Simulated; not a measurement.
Geometry optimisation, DFT PBEsol, scalar-relativistic, plane waves, PAW.

Input file:

```yaml
crystal:
  lattice:
    - [5.908159, 0.0, 0.0]
    - [0.0, 9.644677, 0.0]
    - [0.0, 0.0, 15.263846]
  atoms:
    - { symbol: Ti, position: [0.25, 0.3650269, 0.1213829] }
    - { symbol: Ti, position: [0.5, 0.1349731, 0.1772514] }
    - { symbol: O, position: [0.0, 0.0, 0.0655143] }
    - { symbol: Ti, position: [0.5, 0.3650269, 0.2889886] }
    - { symbol: Ti, position: [0.25, 0.1349731, 0.3448571] }
    - { symbol: O, position: [0.25, 0.0, 0.23312] }
    - { symbol: Ti, position: [0.25, 0.8650269, 0.1213829] }
    - { symbol: Ti, position: [0.5, 0.6349731, 0.1772514] }
    - { symbol: O, position: [0.0, 0.5, 0.0655143] }
    - { symbol: Ti, position: [0.5, 0.8650269, 0.2889886] }
    - { symbol: Ti, position: [0.25, 0.6349731, 0.3448571] }
    - { symbol: O, position: [0.25, 0.5, 0.23312] }
    - { symbol: Ti, position: [0.75, 0.3650269, 0.1213829] }
    - { symbol: Ti, position: [1.0, 0.1349731, 0.1772514] }
    - { symbol: O, position: [0.5, 0.0, 0.0655143] }
    - { symbol: Ti, position: [1.0, 0.3650269, 0.2889886] }
    - { symbol: Ti, position: [0.75, 0.1349731, 0.3448571] }
    - { symbol: O, position: [0.75, 0.0, 0.23312] }
    - { symbol: Ti, position: [0.75, 0.8650269, 0.1213829] }
    - { symbol: Ti, position: [1.0, 0.6349731, 0.1772514] }
    - { symbol: O, position: [0.5, 0.5, 0.0655143] }
    - { symbol: Ti, position: [1.0, 0.8650269, 0.2889886] }
    - { symbol: Ti, position: [0.75, 0.6349731, 0.3448571] }
    - { symbol: O, position: [0.75, 0.5, 0.23312] }
    - { symbol: S, position: [0.7508996, 0.8600132, 0.4523006] }
    - { symbol: H, position: [0.5325945, 0.8293668, 0.4654034] }
    - { symbol: H, position: [0.8171087, 0.7289488, 0.4654034] }
basis:
  ecutwfc: 420.0
kpoints:
  mp_grid: { grid: [2, 1, 1] }
hamiltonian:
  xc: pbesol
scf:
  occupations: { method: fermi_dirac, width: 0.05 }
  lower_state_search: "off"
relax:
  f_tol: 0.08
  max_steps: 25
  adjacent_minimum: "off"
  constraints: [{ sites: [2, 8, 14, 20] }]
```

Launched with:

```bash
$ dft run input.yaml --threads 2 --pin off --max-ram 5120MiB --backend cpu --events-out ev --progress --plain --runs-dir out
```

Problem. Where does it end, and by what steps?

Solution. The run ended unconverged. Limits of this set-up: coarse k mesh, thin slab, slab without dipole correction, no dispersion correction for a molecule that may bind weakly. After 24 steps the energy has fallen by 10.225 eV; H27 moved furthest, 2.60 Å. Parted: S25–H26 (1.34 → 3.03 Å), S25–H27 (1.34 → 3.78 Å). Joined: Ti10–H26 (2.72 → 1.90 Å), Ti11–H26 (3.11 → 1.92 Å), Ti11–H27 (3.28 → 1.98 Å), Ti16–H27 (4.55 → 1.90 Å), Ti22–H26 (3.87 → 1.89 Å).

```tsv
step	energy less start (eV)	largest force component (eV/Å)	accepted
0	0.0000	3.780	yes
1	-3.6368	1.879	yes
2	-4.9782	0.777	yes
3	-5.4135	0.763	yes
4	-5.8385	0.788	yes
5	-6.2921	1.030	yes
6	-6.7989	1.199	yes
7	-7.3040	1.084	yes
8	-7.7354	0.657	yes
9	-8.0620	0.431	yes
10	-8.2673	0.566	yes
11	-8.4618	0.763	yes
12	-8.6838	0.885	yes
13	-8.9196	0.839	yes
14	-9.1189	0.520	yes
15	-9.2914	0.372	yes
16	-9.4455	0.564	yes
17	-9.6290	0.673	yes
18	-9.8087	0.542	yes
19	-9.9090	0.236	yes
20	-9.9320	0.251	yes
21	-9.9764	0.193	yes
22	-10.0681	0.393	yes
23	-10.1784	0.340	yes
24	-10.2251	0.271	yes
```

```xyz
27
Lattice="5.9082 0.0000 0.0000 0.0000 9.6447 0.0000 0.0000 0.0000 15.2638" Properties=species:S:1:pos:R:3
Ti 1.475 3.901 1.784
Ti 2.972 1.412 2.450
O 0.000 0.000 1.000
Ti 2.942 3.666 4.216
Ti 1.396 1.533 4.965
O 1.495 0.229 3.400
Ti 1.476 8.741 1.743
Ti 2.957 6.207 2.439
O 0.000 4.822 1.000
Ti 2.877 8.587 4.256
Ti 1.434 6.242 4.971
O 1.498 5.015 3.456
Ti 4.431 3.906 1.785
Ti 5.883 1.399 2.440
O 2.954 0.000 1.000
Ti 5.889 3.763 4.338
Ti 4.523 1.227 5.100
O 4.408 0.197 3.413
Ti 4.428 8.697 1.786
Ti 5.916 6.173 2.436
O 2.954 4.822 1.000
Ti 5.942 8.617 4.281
Ti 4.464 6.363 5.002
O 4.392 5.041 3.485
S 4.367 8.560 6.129
H 1.457 8.109 5.421
H 5.866 5.120 5.670
```

Run time: 2.1 min on 2 threads of Intel(R) Xeon(R) Platinum 8488C (Sapphire Rapids) (shared host), peak memory 1.7 GiB.
